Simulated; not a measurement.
# CuO2 (Cmcm): convergence with k mesh

Aim: find how far k mesh must go before the results for CuO2 settle, at PBEsol. This setting moves, with any that are tied to it; all else stays.

All numbers are computed with an electronic-structure code; they aren't measurements. Logs are shortened: lines on timing, memory, paths and dates and some standing lists are left out, and cuts for length are marked.

**1. The structure**

It takes space group Cmcm (No. 63, orthorhombic). The conventional cell has a = 2.825 Å, b = 10.421 Å, c = 4.343 Å, α = 90.00°, β = 90.00°, γ = 90.00°. Cu (site symmetry m2m) has 4 O at 1.86 to 1.90 Å as nearest neighbours. O (site symmetry m2m) has 2 Cu at 1.90 Å as nearest neighbours. O (site symmetry m2m) has 2 Cu at 1.86 Å as nearest neighbours.

The cell comes from a database or a generator and needn't be the stable form of this composition.

**2. With k mesh 3 × 3 × 2**

Contents of input.yaml:

```yaml
crystal:
  lattice:
    - [1.412615, -5.210747, 0.0]
    - [1.412615, 5.210747, 0.0]
    - [0.0, 0.0, 4.343424]
  atoms:
    - { symbol: Cu, position: [0.167253, 0.832747, 0.75] }
    - { symbol: Cu, position: [0.832747, 0.167253, 0.25] }
    - { symbol: O, position: [0.78897, 0.21103, 0.75] }
    - { symbol: O, position: [0.21103, 0.78897, 0.25] }
    - { symbol: O, position: [0.551486, 0.448514, 0.75] }
    - { symbol: O, position: [0.448514, 0.551486, 0.25] }
hamiltonian:
  xc: pbesol
  pseudopotentials: { kind: paw }
kpoints:
  mp_grid: { grid: [3, 3, 2] }
scf:
  occupations: { method: fermi_dirac, width: 0.1 }
output:
  forces: true
  stress: true
  eigenvalues: true
```

Potentials or basis: built-in PAW.

Command:

```bash
> dft run input.yaml --threads 2 --pin off --max-ram 5632MiB --backend cpu --events-out ev --progress --plain --runs-dir out
```

It took 1.1 s on 2 threads of Arm Neoverse V1, shared host; peak memory 0.32 GiB.

Results:

```
Free energy            : -15411.3445 eV
Pressure               : -9.0 GPa
Largest force          : 0.383 eV/Å
Band gap on the k mesh : none (metal or under the smearing width)
```

**3. With k mesh 4 × 4 × 3**

input.yaml: that of step 2 with these lines changed.

```diff
@@ -16,3 +16,3 @@
 kpoints:
-  mp_grid: { grid: [3, 3, 2] }
+  mp_grid: { grid: [4, 4, 3] }
 scf:
```

Potentials or basis: built-in PAW.

Command:

```bash
> dft run input.yaml --threads 2 --pin off --max-ram 5632MiB --backend cpu --events-out ev --progress --plain --runs-dir out
```

Wall time 1.5 s (2 threads of Arm Neoverse V1, shared host); peak memory 0.34 GiB.

What came out:

```
Free energy            : -15411.1034 eV
Pressure               : -8.4 GPa
Largest force          : 0.596 eV/Å
Band gap on the k mesh : none (metal or under the smearing width)
```

**4. With k mesh 5 × 5 × 3**

input.yaml: that of step 3 with these lines changed.

```diff
@@ -16,3 +16,3 @@
 kpoints:
-  mp_grid: { grid: [4, 4, 3] }
+  mp_grid: { grid: [5, 5, 3] }
 scf:
```

Command:

```bash
> dft run input.yaml --threads 2 --pin off --max-ram 5632MiB --backend cpu --events-out ev --progress --plain --runs-dir out
```

It took 1.7 s on 2 threads of Arm Neoverse V1, shared host; peak memory 0.35 GiB.

Results:

- Free energy: -15411.1068 eV
- Pressure: -8.5 GPa
- Largest force: 0.658 eV/Å
- Band gap on the k mesh: none (metal or under the smearing width)

**5. With k mesh 6 × 6 × 4**

input.yaml: that of step 4 with these lines changed.

```diff
@@ -16,3 +16,3 @@
 kpoints:
-  mp_grid: { grid: [5, 5, 3] }
+  mp_grid: { grid: [6, 6, 4] }
 scf:
```

Command:

```bash
> dft run input.yaml --threads 2 --pin off --max-ram 5632MiB --backend cpu --events-out ev --progress --plain --runs-dir out
```

Run time: 2.9 s. Hardware: 2 threads of Arm Neoverse V1, shared host; peak memory 0.38 GiB.

Results:

```
Free energy            : -15411.1133 eV
Pressure               : -8.5 GPa
Largest force          : 0.539 eV/Å
Band gap on the k mesh : none (metal or under the smearing width)
```

**6. With k mesh 7 × 7 × 5**

input.yaml: that of step 5 with these lines changed.

```diff
@@ -16,3 +16,3 @@
 kpoints:
-  mp_grid: { grid: [6, 6, 4] }
+  mp_grid: { grid: [7, 7, 5] }
 scf:
```

Potentials or basis: built-in PAW.

Command:

```bash
> dft run input.yaml --threads 2 --pin off --max-ram 5632MiB --backend cpu --events-out ev --progress --plain --runs-dir out
```

Wall time 3.9 s (2 threads of Arm Neoverse V1, shared host); peak memory 0.39 GiB.

Results (log left out):

- Free energy: -15411.1171 eV
- Pressure: -8.5 GPa
- Largest force: 0.547 eV/Å
- Band gap on the k mesh: none (metal or under the smearing width)

**7. With k mesh 9 × 9 × 6**

input.yaml: that of step 6 with these lines changed.

```diff
@@ -16,3 +16,3 @@
 kpoints:
-  mp_grid: { grid: [7, 7, 5] }
+  mp_grid: { grid: [9, 9, 6] }
 scf:
```

Command:

```bash
> dft run input.yaml --threads 2 --pin off --max-ram 5632MiB --backend cpu --events-out ev --progress --plain --runs-dir out
```

It took 6.8 s on 2 threads of Arm Neoverse V1, shared host; peak memory 0.46 GiB.

The run converged. Its results:

```
Free energy            : -15411.1223 eV
Pressure               : -8.6 GPa
Largest force          : 0.530 eV/Å
Band gap on the k mesh : none (metal or under the smearing width)
```

**8. With k mesh 11 × 11 × 7**

input.yaml: that of step 7 with these lines changed.

```diff
@@ -16,3 +16,3 @@
 kpoints:
-  mp_grid: { grid: [9, 9, 6] }
+  mp_grid: { grid: [11, 11, 7] }
 scf:
```

Command:

```bash
> dft run input.yaml --threads 2 --pin off --max-ram 5632MiB --backend cpu --events-out ev --progress --plain --runs-dir out
```

It took 9.6 s on 2 threads of Arm Neoverse V1, shared host; peak memory 0.52 GiB.

It converged, with:

```
Free energy            : -15411.1215 eV
Pressure               : -8.6 GPa
Largest force          : 0.539 eV/Å
Band gap on the k mesh : none (metal or under the smearing width)
```

**9. With k mesh 13 × 13 × 9**

input.yaml: that of step 8 with these lines changed.

```diff
@@ -16,3 +16,3 @@
 kpoints:
-  mp_grid: { grid: [11, 11, 7] }
+  mp_grid: { grid: [13, 13, 9] }
 scf:
```

Potentials or basis: built-in PAW.

Command:

```bash
> dft run input.yaml --threads 2 --pin off --max-ram 5632MiB --backend cpu --events-out ev --progress --plain --runs-dir out
```

Wall time 16 s (2 threads of Arm Neoverse V1, shared host); peak memory 0.65 GiB.

The run converged. Its results:

```yaml
Free_energy: -15411.1211 eV
Pressure: -8.6 GPa
Largest_force: 0.540 eV/Å
Band_gap_on_the_k_mesh: none (metal or under the smearing width)
```

**10. With k mesh 16 × 16 × 10**

input.yaml: that of step 9 with these lines changed.

```diff
@@ -16,3 +16,3 @@
 kpoints:
-  mp_grid: { grid: [13, 13, 9] }
+  mp_grid: { grid: [16, 16, 10] }
 scf:
```

Potentials or basis: built-in PAW.

Command:

```bash
> dft run input.yaml --threads 2 --pin off --max-ram 5632MiB --backend cpu --events-out ev --progress --plain --runs-dir out
```

Standard output:

```text
Warning: RAYON_NUM_THREADS=2 ignored (pool sized by the plan → 2); use --threads N
Engine: dft, aarch64-unknown-linux-gnu
Pseudopotentials: kind: paw
Pseudopotential: Cu, paw, valence charge 19, recommended cutoff 420 eV (normal), Cu.paw
Pseudopotential: O, paw, valence charge 6, recommended cutoff 420 eV (normal), O.paw
Functional definition: PBEsol
  exchange = pbesol_x
  correlation = pbesol_c
Crystal: 6 atoms, lattice volume = 63.942 Å³
Basis set: ecut = 420 eV, 1259 PW (Γ), exchange–correlation on 80×80×60 points (8 copies of the dense FFT grid, shifted against one another)
Bands: 38, of which v1, the nominal top of the filled ones, is band 31 counted from 1 (30 counted from 0)
Symmetry: 8 space group operations
Space group: Cmcm (ITA 63), of the structure as read, at distance tolerance 4.0e-5 Å
k-points: 438 of 2560
Non-local potential: Cu, projectors of the file, l = 0: 3, l = 1: 2, l = 2: 3, l = 3: 1
Non-local potential: O, projectors of the file, l = 0: 2, l = 1: 2, l = 2: 1
PAW form: soft (Blöchl's): semilocal exchange-correlation on the pseudo side does not see the compensation charge
PAW frozen core: Cu, regenerated for the run's functional, and the local potential with it (the file was generated under x = pbe(κ = 0.804, μ = 0.2195149727645171), c = pbe(β = 0.06672455060314922))
PAW frozen core: O, regenerated for the run's functional, and the local potential with it (the file was generated under x = pbe(κ = 0.804, μ = 0.2195149727645171), c = pbe(β = 0.06672455060314922))
PAW one-centre angular grid: Cu, 590 points (default); XC on 64 Gauss nodes
PAW one-centre angular grid: O, 110 points (default); XC on 64 Gauss nodes
Initial density: superposition of atomic densities (neutral atoms: chi_scale 0, normalization atom), corrected by the library's trained network
Initial wavefunctions: pseudopotential atomic-orbital guess
Functional: x = pbesol(κ = 0.804, μ = 0.12345679012345678), c = pbesol(β = 0.046)
SCF iter   1: F=—  HF=-15411.152045 eV  |F-HF|=—  |Δ(HF+E_count)|=         —  Δρ=1.54e-2  dr2=8.34e-2  ethr=1.77e-3  ⟨swp⟩=5.3  Hψ=62759  notcnv=0
preconditioner: auto → LDOS  [metal: Δε(μ)=0.003 eV  Ē_g=11.881 eV  σ=0.100 eV  W_gap=0.01  n_scr=14 (ndim 8)  ℏωp=31.5 eV  f_vac=0.120  D(μ)=4.72/eV (n_scr^D=46)  β→1.0]
SCF iter   2: F=—  HF=-15411.149642 eV  |F-HF|=—  |Δ(HF+E_count)|=   2.40e-3  Δρ=1.74e-2  dr2=9.66e-2  ethr=1.34e-4  ⟨swp⟩=2.0  Hψ=36792  notcnv=0
SCF iter   3: F=—  HF=-15411.122951 eV  |F-HF|=—  |Δ(HF+E_count)|=   2.67e-2  Δρ=6.35e-3  dr2=1.89e-2  ethr=1.34e-4  ⟨swp⟩=2.0  Hψ=32400  notcnv=0
SCF iter   4: F=—  HF=-15411.121026 eV  |F-HF|=—  |Δ(HF+E_count)|=   1.93e-3  Δρ=1.63e-3  dr2=1.13e-3  ethr=3.05e-5  ⟨swp⟩=1.0  Hψ=16644  notcnv=0
SCF iter   5: F=—  HF=-15411.120899 eV  |F-HF|=—  |Δ(HF+E_count)|=   1.27e-4  Δρ=5.29e-4  dr2=1.32e-4  ethr=1.83e-6  ⟨swp⟩=1.0  Hψ=16644  notcnv=0
SCF iter   6: F=—  HF=-15411.120888 eV  |F-HF|=—  |Δ(HF+E_count)|=   1.11e-5  Δρ=1.88e-4  dr2=1.78e-5  ethr=2.13e-7  ⟨swp⟩=1.0  Hψ=16644  notcnv=0
SCF iter   7: F=—  HF=-15411.120983 eV  |F-HF|=—  |Δ(HF+E_count)|=   9.51e-5  Δρ=7.96e-5  dr2=3.00e-6  ethr=2.87e-8  ⟨swp⟩=1.0  Hψ=16653  notcnv=0
SCF iter   8: F=—  HF=-15411.120983 eV  |F-HF|=—  |Δ(HF+E_count)|=   2.95e-7  Δρ=2.74e-5  dr2=3.24e-7  ethr=4.84e-9  ⟨swp⟩=1.0  Hψ=16661  notcnv=0
SCF iter   9: F=-15411.120983 eV  HF=-15411.120983 eV  |F-HF|=5.29e-8  |Δ(HF+E_count)|=   1.23e-8  Δρ=9.73e-6  dr2=5.37e-8  ethr=1.61e-10  ⟨swp⟩=4.0  Hψ=52689  notcnv=0
SCF 1 converged in 9 iterations: F = -15411.120983 eV  dr2 = 5.37e-8
SCF converged after 9 iterations
Free energy (F): -15411.120983 eV
Harris-Foulkes:  -15411.120983 eV  (|F-HF|=5.29e-8)
Internal energy: -15410.966769 eV  (E = F + TS)
E sigma→0 (E₀):  -15411.043876 eV
Entropy (-TS):   -0.154214 eV (-25.702 meV/atom)
Fermi energy:    7.324232 eV
--- Per-component energies (eV) ---
  E_band       = -1115.746887
  E_kinetic    = 1272.626231
  E_local      = -12224.633986  (includes V_loc(G=0)·N_el)
  E_nonlocal   = 950.363876
  E_hartree    = 5233.367234
  E_xc         = -463.604133
  E_vxc        = -596.875396  (∫ρ·V_xc dr)
  E_paw        = -3829.696758  (= ΣΔE_a)
  E_vpaw       = -983.992608  (= ΣTr[D̂ρ^β])
  E_aug_tail   = 0.009433  (compensation charges beyond the density's cutoff)
  E_ewald      = -6349.952223
  E_core_change = 0.553556  (= ΣΔE_core)
  E_smearing   = -0.154214  (= −TS)
  E_closure    = -0.000000  (closes the sum)
  Σ components = -15411.120983   (vs F -15411.120983, Δ=0.00e0)
--- Forces (eV/Å), atoms counted from 1 ---
  atom   1  Cu     0.00000000     0.01685097     0.00000000
  atom   2  Cu     0.00000000    -0.01685097     0.00000000
  atom   3  O      0.00000000     0.53998121     0.00000000
  atom   4  O      0.00000000    -0.53998121    -0.00000000
  atom   5  O      0.00000000    -0.38864307    -0.00000000
  atom   6  O      0.00000000     0.38864307     0.00000000
  max |Σ_I F_I| component: 5.55e-17 eV/Å
--- Stress (GPa, compression-positive) ---
      -10.739392      -0.000000      -0.000000
       -0.000000      -8.507553      -0.000000
       -0.000000      -0.000000      -6.419709
  P = ⅓ Tr σ = -8.5556 GPa (-85.556 kbar)
--- Band table (eV; the first three rows and the last of 438) ---
  k-point 0: bands = ["-105.9651", "-105.9647", "-63.7173", "-63.7159", "-63.6122", "-63.6097", "-62.9948", "-62.9907", "-11.8342", "-10.2949", "-10.1307", "-9.4849", "1.1501", "1.3521", "1.3554", "1.5797", "1.7078", "3.0776", "3.9564", "4.0672", "4.2196", "4.4297", "4.7214", "4.9782", "4.9919", "5.6467", "5.9187", "5.9825", "6.2344", "6.2872", "6.7211", "7.2437", "8.3231", "8.6088", "13.1875", "17.4814", "18.1427", "18.7641"]
  k-point 1: bands = ["-105.9651", "-105.9647", "-63.7173", "-63.7160", "-63.6121", "-63.6098", "-62.9947", "-62.9908", "-11.8004", "-10.3372", "-10.1139", "-9.4991", "1.0952", "1.3353", "1.4143", "1.5824", "1.7042", "3.1386", "3.8879", "4.0433", "4.2147", "4.4033", "4.7444", "5.0178", "5.0310", "5.4538", "5.6421", "6.0229", "6.2559", "6.6977", "6.7907", "7.1715", "8.3311", "8.6023", "13.3292", "17.4551", "17.8222", "18.8594"]
  k-point 2: bands = ["-105.9650", "-105.9647", "-63.7172", "-63.7161", "-63.6120", "-63.6099", "-62.9944", "-62.9911", "-11.7015", "-10.4585", "-10.0654", "-9.5409", "1.0132", "1.2863", "1.5339", "1.5900", "1.6943", "3.2925", "3.6171", "3.9982", "4.2031", "4.3441", "4.7962", "5.0922", "5.1269", "5.1325", "5.6262", "6.0000", "6.2076", "6.9583", "6.9612", "7.2376", "8.3541", "8.5831", "13.7273", "17.3251", "17.4154", "18.5286"]
  k-point 437: bands = ["-105.9649", "-105.9649", "-63.7166", "-63.7166", "-63.6110", "-63.6110", "-62.9928", "-62.9928", "-10.9888", "-10.9888", "-9.9661", "-9.9661", "1.6644", "1.6644", "1.7159", "1.7159", "2.2073", "2.2073", "3.3863", "3.3863", "4.1624", "4.1624", "4.7245", "4.7245", "5.2349", "5.2349", "5.4092", "5.4092", "6.7778", "6.7778", "7.4184", "7.4184", "8.5679", "8.5679", "16.5687", "16.5687", "16.8235", "16.8235"]
```

Wall time 29 s (2 threads of Arm Neoverse V1, shared host); peak memory 0.9 GiB.

What came out:

* Free energy: -15411.1210 eV
* Pressure: -8.6 GPa
* Largest force: 0.540 eV/Å
* Band gap on the k mesh: none (metal or under the smearing width)

**11. Summary**

| k mesh | energy less the tightest run, at zero smearing (meV/atom) | pressure (GPa) | largest force (eV/Å) | SCF cycles | CPU time (s) | peak memory (GiB) |
| --- | --- | --- | --- | --- | --- | --- |
| 3 × 3 × 2 | -34.41 | -9.01 | 0.383 | 10 | 1.9 | 0.32 |
| 4 × 4 × 3 | 3.56 | -8.36 | 0.596 | 9 | 2.7 | 0.34 |
| 5 × 5 × 3 | 1.65 | -8.48 | 0.658 | 9 | 3.1 | 0.35 |
| 6 × 6 × 4 | 2.01 | -8.54 | 0.539 | 9 | 5.6 | 0.38 |
| 7 × 7 × 5 | 1.09 | -8.54 | 0.547 | 10 | 7.5 | 0.39 |
| 9 × 9 × 6 | -0.65 | -8.57 | 0.530 | 9 | 13 | 0.46 |
| 11 × 11 × 7 | -0.14 | -8.56 | 0.539 | 9 | 19 | 0.52 |
| 13 × 13 × 9 | 0.00 | -8.56 | 0.540 | 9 | 32 | 0.65 |
| 16 × 16 × 10 | 0.00 | -8.56 | 0.540 | 9 | 58 | 0.9 |

Against the tightest run, the energy stays within 1 meV/atom from 9 × 9 × 6 on; the pressure stays within 0.1 GPa from 5 × 5 × 3 on; the largest force stays within 0.005 eV/Å from 11 × 11 × 7 on. Meshes of other sizes hit other points, so gaps and Fermi surfaces needn't settle smoothly. The tightest run that finished is the yardstick and may itself not be fully converged.

Caveats: the run has no spin polarisation; semilocal functionals often make such compounds metallic where correlation or magnetic order opens a gap, which also shifts bond lengths; the PAW data sets come from PBE, with cores solved anew for the run's functional, which leaves a small shift of forces and pressure.
